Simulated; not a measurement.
**ScAl: ab initio molecular dynamics**

This session takes ScAl and sets out to run short molecular dynamics at set temperatures.

Computed with an electronic-structure code (DFT PBE, scalar-relativistic, plane waves, PAW, unless a step's input says otherwise).

### Step 1. The structure to begin with

It takes space group Pm-3m (No. 221, cubic). The conventional cell has a = 3.370 Å, b = 3.370 Å, c = 3.370 Å, α = 90.00°, β = 90.00°, γ = 90.00°. Around Sc (site symmetry m-3m) lie 8 Al at 2.92 Å. Al (site symmetry m-3m) has 8 Sc at 2.92 Å as nearest neighbours.

Structure file:

```
Sc Al
1.0
     0.00000    6.74070    0.00000
     0.00000    0.00000    6.74070
     6.74070    0.00000    0.00000
Sc Al
8 8
Direct
  0.25000 0.25000 0.25000
  0.25000 0.75000 0.25000
  0.75000 0.25000 0.25000
  0.75000 0.75000 0.25000
  0.25000 0.25000 0.75000
  0.25000 0.75000 0.75000
  0.75000 0.25000 0.75000
  0.75000 0.75000 0.75000
  0.00000 0.00000 0.00000
  0.00000 0.50000 0.00000
  0.50000 0.00000 0.00000
  0.50000 0.50000 0.00000
  0.00000 0.00000 0.50000
  0.00000 0.50000 0.50000
  0.50000 0.00000 0.50000
  0.50000 0.50000 0.50000
```

It goes back to an entry of the Materials Project, which need not be the stable form.

No relaxation comes first: the listed cell is the starting point.

### Step 2. The perfect supercell on the trajectory's mesh

input.yaml

```yaml
crystal:
  lattice:
    - [0.0, 6.74069794, 0.0]
    - [0.0, 0.0, 6.74069794]
    - [6.74069794, 0.0, 0.0]
  atoms:
    - { symbol: Sc, position: [0.25, 0.25, 0.25] }
    - { symbol: Sc, position: [0.25, 0.75, 0.25] }
    - { symbol: Sc, position: [0.75, 0.25, 0.25] }
    - { symbol: Sc, position: [0.75, 0.75, 0.25] }
    - { symbol: Sc, position: [0.25, 0.25, 0.75] }
    - { symbol: Sc, position: [0.25, 0.75, 0.75] }
    - { symbol: Sc, position: [0.75, 0.25, 0.75] }
    - { symbol: Sc, position: [0.75, 0.75, 0.75] }
    - { symbol: Al, position: [0.0, 0.0, 0.0] }
    - { symbol: Al, position: [0.0, 0.5, 0.0] }
    - { symbol: Al, position: [0.5, 0.0, 0.0] }
    - { symbol: Al, position: [0.5, 0.5, 0.0] }
    - { symbol: Al, position: [0.0, 0.0, 0.5] }
    - { symbol: Al, position: [0.0, 0.5, 0.5] }
    - { symbol: Al, position: [0.5, 0.0, 0.5] }
    - { symbol: Al, position: [0.5, 0.5, 0.5] }
  symmetry: { detect: false }
basis:
  ecutwfc: 420
kpoints:
  mp_grid: { grid: [4, 4, 4], shift: [0.5, 0.5, 0.5] }
hamiltonian:
  xc: pbe
scf:
  occupations: { method: gaussian, width: 0.1 }
output:
  forces: true
  stress: true
  eigenvalues: true
```

Started as:

```sh
dft run input.yaml --threads 4 --pin off --max-ram 5120MiB --backend cpu --events-out ev --progress --plain --runs-dir out
```

Standard output (excerpt; [...] marks lines left out):

```text
Warning: RAYON_NUM_THREADS=4 ignored (pool sized by the plan → 4); use --threads N
[...]
Pseudopotentials: kind: paw
Pseudopotential: Sc, paw, valence charge 11, recommended cutoff 420 eV (normal), Sc.paw
Pseudopotential: Al, paw, valence charge 3, recommended cutoff 420 eV (normal), Al.paw
Functional definition: PBE
[...]
Crystal: 16 atoms, lattice volume = 306.277 Å³
Basis set: ecut = 420 eV, 6031 PW (Γ), exchange–correlation on 96×96×96 points (8 copies of the dense FFT grid, shifted against one another)
Bands: 72, of which v1, the nominal top of the filled ones, is band 56 counted from 1 (55 counted from 0)
Symmetry: 1 space group operations
k-points: 32 of 64 (time reversal used)
[...]
SCF iter   1: F=—  HF=-21393.718861 eV  |F-HF|=—  |Δ(HF+E_count)|=         —  Δρ=1.93e-3  dr2=2.22e-2  ethr=1.77e-3  ⟨swp⟩=6.2  Hψ=9525  notcnv=0
[...]
SCF iter   6: F=-21393.711517 eV  HF=-21393.711517 eV  |F-HF|=5.89e-10  |Δ(HF+E_count)|=  2.40e-10  Δρ=8.77e-7  dr2=1.89e-9  ethr=6.69e-11  ⟨swp⟩=5.8  Hψ=7244  notcnv=0
[...]
SCF converged after 6 iterations
Free energy (F): -21393.711517 eV
[...]
E sigma→0 (E₀):  -21393.705449 eV
Entropy (-TS):   -0.012136 eV (-0.759 meV/atom)
Fermi energy:    9.606167 eV
[...]
--- Forces (eV/Å), atoms counted from 1 ---
  atom   1  Sc    -0.00000004     0.00000011    -0.00000020
  atom   2  Sc     0.00000001     0.00000054     0.00000009
  atom   3  Sc    -0.00000006    -0.00000003     0.00000013
  atom   4  Sc     0.00000011    -0.00000028    -0.00000009
  atom   5  Sc    -0.00000005     0.00000030     0.00000004
  atom   6  Sc     0.00000005     0.00000002    -0.00000008
  atom   7  Sc    -0.00000001    -0.00000050    -0.00000017
  atom   8  Sc    -0.00000004    -0.00000008     0.00000028
[...]
--- Stress (GPa, compression-positive) ---
        0.459806       0.000000       0.000000
        0.000000       0.459806      -0.000000
        0.000000      -0.000000       0.459806
  P = ⅓ Tr σ = 0.4598 GPa (4.598 kbar)
--- Band table (eV; the first three rows and the last of 32) ---
[...]
```

Wall time 4 s (4 threads of an x86-64 CPU, shared host); peak memory 1.1 GiB.

### Step 3. The perfect supercell under the smearing of the next run

input.yaml, as its differences from that of step 2:

```diff
@@ -22,3 +22,2 @@
     - { symbol: Al, position: [0.5, 0.5, 0.5] }
-  symmetry: { detect: false }
 basis:
@@ -30,3 +29,3 @@
 scf:
-  occupations: { method: gaussian, width: 0.1 }
+  occupations: { method: fermi_dirac, width: 0.1034 }
 output:
```

Started as:

```sh
dft run input.yaml --threads 4 --pin off --max-ram 5120MiB --backend cpu --events-out ev --progress --plain --runs-dir out
```

Standard output (excerpt; [...] marks lines left out):

```text
[...]
SCF converged after 6 iterations
Free energy (F): -21393.794306 eV
[...]
E sigma→0 (E₀):  -21393.674396 eV
Entropy (-TS):   -0.239820 eV (-14.989 meV/atom)
Fermi energy:    9.609512 eV
[...]
--- Forces (eV/Å), atoms counted from 1 ---
  atom   1  Sc    -0.00000000     0.00000000    -0.00000000
  atom   2  Sc     0.00000000     0.00000000     0.00000000
  atom   3  Sc    -0.00000000    -0.00000000    -0.00000000
  atom   4  Sc     0.00000000     0.00000000     0.00000000
  atom   5  Sc    -0.00000000     0.00000000     0.00000000
  atom   6  Sc    -0.00000000     0.00000000     0.00000000
  atom   7  Sc    -0.00000000     0.00000000    -0.00000000
  atom   8  Sc    -0.00000000    -0.00000000     0.00000000
[...]
--- Stress (GPa, compression-positive) ---
        0.635798       0.000000      -0.000000
        0.000000       0.635798      -0.000000
        0.000000       0.000000       0.635798
  P = ⅓ Tr σ = 0.6358 GPa (6.358 kbar)
--- Band table (eV) ---
[...]
```

It took 0.75 s on 4 threads of an x86-64 CPU, shared host; peak memory 0.86 GiB.

### Step 4. Dynamics at 1200 K

26 steps of 3 fs with no thermostat (constant energy), velocities drawn for 1200 K, at 1.04 times the reference volume.

input.yaml, as its differences from that of step 3:

```diff
@@ -2,5 +2,5 @@
   lattice:
-    - [0.0, 6.74069794, 0.0]
-    - [0.0, 0.0, 6.74069794]
-    - [6.74069794, 0.0, 0.0]
+    - [0.0, 6.8294015062, 0.0]
+    - [0.0, 0.0, 6.8294015062]
+    - [6.8294015062, 0.0, 0.0]
   atoms:
@@ -30,2 +30,4 @@
   occupations: { method: fermi_dirac, width: 0.1034 }
+  lower_state_search: "off"
+  convergence: { dr2_threshold: 1.0e-07 }
 output:
@@ -33,2 +35,8 @@
   stress: true
-  eigenvalues: true
+md:
+  timestep: 3.0
+  n_steps: 26
+  ensemble: nve
+  temperature: 1200.0
+  initial_velocities: maxwell_boltzmann
+  seed: 34385
```

Started as:

```sh
dft run input.yaml --threads 4 --pin off --max-ram 5120MiB --backend cpu --events-out ev --progress --plain --runs-dir out
```

Standard output (excerpt; [...] marks lines left out):

```text
Warning: md: disabling space-group detection — thermal motion breaks the input geometry's symmetry, so no spatial operation reduces the k-mesh or symmetrises the density; time reversal is kept, so that k and −k are solved as one point where they differ and the mesh holds both, and exact [...]
Warning: output.stress: scf.convergence.dr2_threshold = 1e-7 eV (the SCF's general default) is looser than the 1.6e-9 eV advised for a printed stress (1e-10 eV for each atom of the cell: 16). What an SCF threshold leaves in a stress goes as its square root, and in the free energy as the [...]
Warning: RAYON_NUM_THREADS=4 ignored (pool sized by the plan → 4); use --threads N
[...]
[... 4 set-up lines as earlier in the session ...]
[...]
Crystal: 16 atoms, lattice volume = 318.528 Å³
Basis set: ecut = 420 eV, 6235 PW (Γ), exchange–correlation on 96×96×96 points (8 copies of the dense FFT grid, shifted against one another)
[...]
k-points: 32 of 64 (time reversal used)
[...]
SCF iter   1: F=—  HF=-21393.739391 eV  |F-HF|=—  |Δ(HF+E_count)|=         —  Δρ=1.90e-3  dr2=2.43e-2  ethr=1.77e-3  ⟨swp⟩=6.4  Hψ=9696  notcnv=0
[...]
md step     0: t =     0.00 fs  T =  1200.0 K  F+E_penalty+E_count = -21393.73203010 eV  E_kin = 2.326680 eV  conserved = -21391.40535012 eV  P_inst = -1.3267 GPa  (6 SCF iters)
[...]
md step     2: t =     6.00 fs  T =  1146.4 K  F+E_penalty+E_count = -21393.62774712 eV  E_kin = 2.222811 eV  conserved = -21391.40493591 eV  P_inst = -1.2228 GPa  (6 SCF iters)
[...]
md step     4: t =    12.00 fs  T =  1000.2 K  F+E_penalty+E_count = -21393.34295113 eV  E_kin = 1.939256 eV  conserved = -21391.40369559 eV  P_inst = -0.9432 GPa  (6 SCF iters)
[...]
md step     6: t =    18.00 fs  T =   801.8 K  F+E_penalty+E_count = -21392.95658231 eV  E_kin = 1.554593 eV  conserved = -21391.40198897 eV  P_inst = -0.5729 GPa  (3 SCF iters)
[...]
md step     8: t =    24.00 fs  T =   606.4 K  F+E_penalty+E_count = -21392.57605348 eV  E_kin = 1.175680 eV  conserved = -21391.40037362 eV  P_inst = -0.2197 GPa  (3 SCF iters)
[...]
md step     9: t =    27.00 fs  T =   526.7 K  F+E_penalty+E_count = -21392.42092034 eV  E_kin = 1.021133 eV  conserved = -21391.39978779 eV  P_inst = -0.0799 GPa  (3 SCF iters)
[...]
SCF iter   2: F=—  HF=-21392.303156 eV  |F-HF|=—  |Δ(HF+E_count)|=   4.58e-4  Δρ=4.94e-4  dr2=1.47e-3  ethr=3.92e-6  ⟨swp⟩=1.0  Hψ=2304  notcnv=0
```

### Step 5. More of the same log: dynamics (nve) at 1200 K, volume x 1.04

The log, continued (excerpt; [...] marks lines left out):

```text
SCF iter   3: F=—  HF=-21392.302906 eV  |F-HF|=—  |Δ(HF+E_count)|=   2.50e-4  Δρ=7.75e-5  dr2=3.43e-5  ethr=1.31e-6  ⟨swp⟩=2.0  Hψ=2864  notcnv=0
[...]
md step    10: t =    30.00 fs  T =   465.9 K  F+E_penalty+E_count = -21392.30268012 eV  E_kin = 0.903245 eV  conserved = -21391.39943556 eV  P_inst = 0.0237 GPa  (6 SCF iters)
[...]
md step    14: t =    42.00 fs  T =   438.6 K  F+E_penalty+E_count = -21392.25094788 eV  E_kin = 0.850418 eV  conserved = -21391.40052959 eV  P_inst = 0.0406 GPa  (2 SCF iters)
[...]
md step    18: t =    54.00 fs  T =   610.2 K  F+E_penalty+E_count = -21392.58610851 eV  E_kin = 1.183033 eV  conserved = -21391.40307534 eV  P_inst = -0.3253 GPa  (3 SCF iters)
[...]
md step    22: t =    66.00 fs  T =   684.8 K  F+E_penalty+E_count = -21392.73154936 eV  E_kin = 1.327787 eV  conserved = -21391.40376263 eV  P_inst = -0.5634 GPa  (3 SCF iters)
[...]
E sigma→0 (E₀):  -21392.322846 eV
Entropy (-TS):   -0.358046 eV (-22.378 meV/atom)
Fermi energy:    9.044122 eV
[...]
--- Forces (eV/Å), atoms counted from 1 ---
  atom   1  Sc     0.29547548     0.21993453     0.94693418
  atom   2  Sc     0.43817153     0.44131352    -0.40793295
  atom   3  Sc    -0.16280818     0.65852853    -0.06890491
  atom   4  Sc    -0.33012044    -0.49131878    -0.16970568
  atom   5  Sc     0.07536961    -0.35354325    -0.51621895
  atom   6  Sc    -0.04243165     0.17157591     0.10743065
  atom   7  Sc    -0.07495669     0.05355301    -1.56952517
  atom   8  Sc    -0.19179462    -0.19029280     0.61305837
[...]
--- Stress (GPa, compression-positive) ---
       -2.601805       0.009631       0.169101
        0.009631      -1.830363      -0.653699
        0.169101      -0.653699       1.767164
  P = ⅓ Tr σ = -0.8883 GPa (-8.883 kbar)
--- MD trajectory: 26 steps, t = 0.0 → 78.0 fs ---
  final state: T = 567.0 K   F+E_penalty+E_count = -21392.50186846 eV   E_kin = 1.099424 eV
  conserved energy: peak-to-peak 6.000e-3 eV (3.750e-4 eV/atom) over 78.0 fs
```

Wall time 95 s (4 threads of an x86-64 CPU, shared host); peak memory 1.5 GiB.

### Step 6. The trajectory in numbers

Step by step (energy changes from step 0; pressure with its kinetic part):

| time (fs) | T (K) | potential (meV/atom) | conserved (meV/atom) | pressure (GPa) |
| --- | --- | --- | --- | --- |
| 0.0 | 1200 | 0.0 | 0.00 | -1.3 |
| 3.0 | 1186 | 1.7 | 0.01 | -1.3 |
| 6.0 | 1146 | 6.5 | 0.03 | -1.2 |
| 9.0 | 1083 | 14.3 | 0.06 | -1.1 |
| 12.0 | 1000 | 24.3 | 0.10 | -0.9 |
| 15.0 | 904 | 36.0 | 0.16 | -0.8 |
| 18.0 | 802 | 48.5 | 0.21 | -0.6 |
| 21.0 | 700 | 60.8 | 0.26 | -0.4 |
| 24.0 | 606 | 72.2 | 0.31 | -0.2 |
| 27.0 | 527 | 81.9 | 0.35 | -0.1 |
| 30.0 | 466 | 89.3 | 0.37 | 0.0 |
| 33.0 | 427 | 94.1 | 0.37 | 0.1 |
| 36.0 | 411 | 96.0 | 0.36 | 0.1 |
| 39.0 | 416 | 95.4 | 0.34 | 0.1 |
| 42.0 | 439 | 92.6 | 0.30 | 0.0 |
| 45.0 | 475 | 88.1 | 0.26 | 0.0 |
| 48.0 | 520 | 82.7 | 0.22 | -0.1 |
| 51.0 | 566 | 77.0 | 0.18 | -0.2 |
| 54.0 | 610 | 71.6 | 0.14 | -0.3 |
| 57.0 | 647 | 67.2 | 0.12 | -0.4 |
| 60.0 | 673 | 64.0 | 0.10 | -0.5 |
| 63.0 | 686 | 62.4 | 0.10 | -0.5 |
| 66.0 | 685 | 62.5 | 0.10 | -0.6 |
| 69.0 | 671 | 64.3 | 0.11 | -0.6 |
| 72.0 | 645 | 67.4 | 0.13 | -0.6 |
| 75.0 | 609 | 71.8 | 0.16 | -0.5 |
| 78.0 | 567 | 76.9 | 0.18 | -0.5 |

Frames as positions (Å) and forces (eV/Å):

```xyz
16
Lattice="0.000 6.829 0.000 0.000 0.000 6.829 6.829 0.000 0.000" Properties=species:S:1:pos:R:3:forces:R:3 pbc="T T T" time_fs=51.0 T_K=566
Sc    1.676    1.739    1.243    0.345    0.171    1.555
Sc    1.669    1.638    5.256    0.205   -0.160   -0.194
Sc    1.713    4.825    1.613   -0.251    0.945   -0.086
Sc    1.683    5.193    5.229    0.251    0.217   -0.053
Sc    5.066    1.917    1.864    0.036   -0.716   -0.157
Sc    5.042    1.651    4.938    0.227   -0.320    0.625
Sc    5.219    5.123    2.017   -0.413   -0.304   -0.178
Sc    5.287    5.211    5.108   -0.617    0.250   -0.937
Al   -0.171   -0.048    0.158   -0.083    0.150   -0.059
Al    0.269    0.023    3.236   -0.102    0.469    0.206
Al   -0.420    3.312   -0.022    1.175    0.531   -0.384
Al    0.219    3.330    3.637   -0.339   -0.055   -0.752
Al    3.670   -0.122    0.168   -0.377    0.184   -0.249
Al    3.223    0.197    3.280   -0.186   -0.802   -0.099
Al    3.567    3.610   -0.184    0.198   -0.616    0.347
Al    3.242    3.389    3.470   -0.068    0.057    0.415
16
Lattice="0.000 6.829 0.000 0.000 0.000 6.829 6.829 0.000 0.000" Properties=species:S:1:pos:R:3:forces:R:3 pbc="T T T" time_fs=78.0 T_K=567
Sc    1.722    1.785    1.287    0.295    0.220    0.947
Sc    1.676    1.554    5.322    0.438    0.441   -0.408
Sc    1.681    4.851    1.561   -0.163    0.659   -0.069
Sc    1.729    5.301    5.278   -0.330   -0.491   -0.170
Sc    5.032    1.873    1.928    0.075   -0.354   -0.516
Sc    5.069    1.562    4.983   -0.042    0.172    0.107
Sc    5.161    5.053    2.166   -0.075    0.054   -1.570
Sc    5.240    5.306    4.906   -0.192   -0.190    0.613
Al   -0.280    0.003    0.210    0.195   -0.239   -0.087
Al    0.395    0.220    3.236   -1.109   -0.573   -0.123
Al   -0.225    3.447   -0.223   -0.024   -0.021    0.401
Al    0.193    3.242    3.469    0.238    0.226    0.482
Al    3.674   -0.113    0.164   -0.084   -0.153    0.042
Al    3.048   -0.020    3.143    0.807    0.361    0.505
Al    3.753    3.487   -0.155   -0.463    0.360    0.023
Al    3.113    3.448    3.625    0.432   -0.472   -0.179
```

Pair distribution functions g(r) over the second half, up to half the cell's height:

| r (Å) | Al-Sc | Sc-Sc | Al-Al |
| --- | --- | --- | --- |
| 2.55 | 0.0 | 0.0 | 0.0 |
| 2.65 | 0.2 | 0.0 | 0.2 |
| 2.75 | 1.6 | 0.7 | 0.2 |
| 2.85 | 5.2 | 0.6 | 1.2 |
| 2.95 | 10.0 | 0.2 | 1.2 |
| 3.05 | 7.5 | 1.5 | 1.3 |
| 3.15 | 3.2 | 1.8 | 3.1 |
| 3.25 | 0.9 | 2.0 | 1.3 |
| 3.35 | 0.1 | 1.6 | 0.7 |

[end of part 1 of 2]
